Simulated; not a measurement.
**CuCH₃ (singlet): correlated methods under varied settings at distance Cu1–C2 = 1.727 Å**

What do other methods and options give for CuCH₃ (singlet) at this geometry, and how long do they take?

Computed with an electronic-structure code, Gaussian basis. Level: the settings change from run to run.

17 further runs of the same task are left out: 17 that didn't finish.

### 1 What is computed

The geometry derives from a PBE0/def2-TZVP stationary point (not a proven minimum). One bond is set to the value named and the two fragments are kept rigid.

5 atoms, charge 0, spin multiplicity 1.

Atoms are counted from 1 here; the program's logs count them from 0.

Bond lengths: Cu1–C2 1.727 Å, C2–H3 1.091 Å, C2–H4 1.091 Å, C2–H5 1.091 Å. Angles: Cu1–C2–H3 108.7°, Cu1–C2–H4 108.7°, Cu1–C2–H5 108.7°, H3–C2–H4 110.2°, H3–C2–H5 110.2°, H4–C2–H5 110.2°.

### 2 HF/def2-SVP

in.yaml

```yaml
crystal:
  periodic: [false, false, false]
  atoms:
    - {symbol: Cu, position_ang: [-0.343892, 0.002653, 0.002112]}
    - {symbol: C, position_ang: [1.383024, -0.010671, -0.008492]}
    - {symbol: H, position_ang: [1.725582, -1.046815, -0.005502]}
    - {symbol: H, position_ang: [1.743025, 0.507755, 0.881780]}
    - {symbol: H, position_ang: [1.731966, 0.498934, -0.908209]}
basis:
  gaussian: {orbitals: def2-SVP}
magnetization: {spin_polarized: false}
hamiltonian: {xc: hf}
output: {orbitals: {seedname: orbitals}}
```

Launch:

```console
$ dft run in.yaml --threads 1 --pin off --events-out ev --progress --plain --max-ram 2393MiB
```

The log of the run:

```text
Functional definition: HF
  name "HF"
  cite "Fock, Z. Phys. 61, 126 (1930) doi:10.1007/BF01340294"
  parent pbe
  exchange = exact_x
  correlation = 0
652 factors; integrals over basis functions are off by at most 1.2e-3 eV
mean field evaluation 1: about -45662.8502 eV, gradient 4.9e1 eV
mean field evaluation 2: about -45662.9449 eV, gradient 4.9e1 eV
mean field evaluation 4: about -45666.7580 eV, gradient 3.3e0 eV
mean field evaluation 8: about -45666.8245 eV, gradient 4.8e-1 eV
mean field -45666.82677693 eV, -1678.2249299651 hartree, gradient 5.5e-5 eV, S^2 0.000000; 0 other end points of the search recorded, 0 dependent functions left out
reference -45666.82677693 eV, -1678.2249299651 hartree; 19, 19 occupied and 41, 41 virtual orbitals, 652 factors
Total energy: -45666.82677693 eV, -1678.2249299651 hartree
```

It took 0.45 s on 1 thread of Arm Neoverse V1, shared host.

### 3 MP2 on RHF/def2-SVP

Changes to in.yaml since step 2:

```diff
@@ -11,3 +11,3 @@
 magnetization: {spin_polarized: false}
-hamiltonian: {xc: hf}
-output: {orbitals: {seedname: orbitals}}
+correlation: {method: mp2, electrons: valence}
+output: {forces: true}
```

Launched as before.

The log of the run:

```text
Functional definition: HF
  name "HF"
  cite "Fock, Z. Phys. 61, 126 (1930) doi:10.1007/BF01340294"
  parent pbe
  exchange = exact_x
  correlation = 0
652 factors; integrals over basis functions are off by at most 1.2e-3 eV
mean field evaluation 1: about -45662.8502 eV, gradient 4.9e1 eV
mean field evaluation 2: about -45662.9449 eV, gradient 4.9e1 eV
mean field evaluation 4: about -45666.7580 eV, gradient 3.3e0 eV
mean field evaluation 8: about -45666.8245 eV, gradient 4.8e-1 eV
mean field evaluation 16: about -45666.8268 eV, gradient 1.2e-6 eV
mean field -45666.82677693 eV, -1678.2249299651 hartree, gradient 1.2e-6 eV, S^2 0.000000; 0 other end points of the search recorded, 0 dependent functions left out
6 core orbitals not correlated: weight in the atoms' cores, before any rotation towards them, 1.000 or more for the frozen orbitals, at most 0.000 for the correlated occupied ones
reference -45666.82677693 eV, -1678.2249299651 hartree; 13, 13 occupied and 41, 41 virtual orbitals, 652 factors
second order -15.14990420 eV of doubles, -0.00000000 eV of singles
the calculation of the forces begins
Total energy: -45681.97668113 eV, -1678.7816786757 hartree
Atom 0 at    -0.343892     0.002653     0.002112 Å, force    -3.469273     0.026768     0.021302 eV/Å
Atom 1 at     1.383024    -0.010671    -0.008492 Å, force     2.739044    -0.021130    -0.016818 eV/Å
Atom 2 at     1.725582    -1.046815    -0.005502 Å, force     0.241452    -0.256732    -0.000227 eV/Å
Atom 3 at     1.743025     0.507755     0.881780 Å, force     0.245752     0.126635     0.218582 eV/Å
Atom 4 at     1.731966     0.498934    -0.908209 Å, force     0.243025     0.124460    -0.222839 eV/Å
Dipole moment:    -0.425587     0.003283     0.002613 e Å
```

Run time: 1.2 s. Hardware: 1 thread of Arm Neoverse V1, shared host.

### 4 CCSD on RHF/def2-SVP

Changes to in.yaml since step 3:

```diff
@@ -11,3 +11,3 @@
 magnetization: {spin_polarized: false}
-correlation: {method: mp2, electrons: valence}
-output: {forces: true}
+correlation: {method: ccsd, electrons: outside_noble_gas}
+scf: {lower_state_search: off}
```

Launched as before.

The log of the run:

```text
Functional definition: HF
  name "HF"
  cite "Fock, Z. Phys. 61, 126 (1930) doi:10.1007/BF01340294"
  parent pbe
  exchange = exact_x
  correlation = 0
these checks for a lower state are left out or cut short: stability, starts, cluster_reference, orbital_swaps, neighbouring_geometries, increment
652 factors; integrals over basis functions are off by at most 1.2e-3 eV
mean field evaluation 1: about -45662.8502 eV, gradient 4.9e1 eV
mean field evaluation 2: about -45662.9449 eV, gradient 4.9e1 eV
mean field evaluation 4: about -45666.7580 eV, gradient 3.3e0 eV
mean field evaluation 8: about -45666.8245 eV, gradient 4.8e-1 eV
mean field evaluation 16: about -45666.8268 eV, gradient 1.2e-6 eV
mean field -45666.82677693 eV, -1678.2249299651 hartree, gradient 1.2e-6 eV, S^2 0.000000; 0 other end points of the search recorded, 0 dependent functions left out
10 core orbitals not correlated: weight in the atoms' cores, before any rotation towards them, 1.000 or more for the frozen orbitals, at most 0.000 for the correlated occupied ones
reference -45666.82677693 eV, -1678.2249299651 hartree; 9, 9 occupied and 41, 41 virtual orbitals, 652 factors
second order -13.06097075 eV of doubles, -0.00000000 eV of singles
cycle   1  -11.72421229 eV  change     1.3e0 eV  update   1.5e-1
cycle   2  -12.33097455 eV  change   -6.1e-1 eV  update   8.1e-2
cycle   3  -12.45134035 eV  change   -1.2e-1 eV  update   3.5e-2
cycle   4  -12.46412805 eV  change   -1.3e-2 eV  update   2.3e-2
cycle   5  -12.43784885 eV  change    2.6e-2 eV  update   1.4e-2
cycle   6  -12.44168119 eV  change   -3.8e-3 eV  update   5.7e-3
cycle   7  -12.44350748 eV  change   -1.8e-3 eV  update   2.4e-3
cycle   8  -12.44271307 eV  change    7.9e-4 eV  update   1.1e-3
cycle   9  -12.44315332 eV  change   -4.4e-4 eV  update   4.2e-4
cycle  10  -12.44367878 eV  change   -5.3e-4 eV  update   1.4e-4
cycle  11  -12.44348307 eV  change    2.0e-4 eV  update   5.0e-5
cycle  12  -12.44345255 eV  change    3.1e-5 eV  update   1.8e-5
cycle  13  -12.44347846 eV  change   -2.6e-5 eV  update   6.2e-6
cycle  14  -12.44347471 eV  change    3.8e-6 eV  update   3.1e-6
Total energy: -45679.27025163 eV, -1678.6822192260 hartree
Checks for a lower state left out: stability, starts, cluster_reference, orbital_swaps, neighbouring_geometries, increment
```

It took 0.87 s on 1 thread of Arm Neoverse V1, shared host.

From the report: correlation -12.4435 eV; T1 0.034; largest double amplitude 0.05.

### 5 The runs in one table

Where basis and cores are those of an earlier RCCSDT(Q)/def2-SVP run (-45679.7736 eV), and the state is the same kind, the miss against it is given.

| level | correlated | functions | energy (eV) | from RCCSDT(Q) (meV) | time |
| --- | --- | --- | --- | --- | --- |
| HF/def2-SVP |  | 60 | -45666.8268 | 12946.8 | 0.45 s |
| MP2 on RHF/def2-SVP | valence | 60 | -45681.9767 |  | 1.2 s |
| CCSD on RHF/def2-SVP | outside noble gas | 60 | -45679.2703 | 503.4 | 0.87 s |

### 6 What came out

| quantity | value |
| --- | --- |
| runs | 3 |
| quickest | HF/def2-SVP, 0.45 s |
| slowest | MP2 on RHF/def2-SVP, 1.2 s |

**Reading.** Total energies in different bases, with other cores or another treatment of relativity can't be set against each other. MP2 on RHF/def2-SVP took 3 times as long as HF/def2-SVP; the jobs differ in more than the method. Hartree-Fock, CASSCF and CASCI lack dynamic correlation by design.
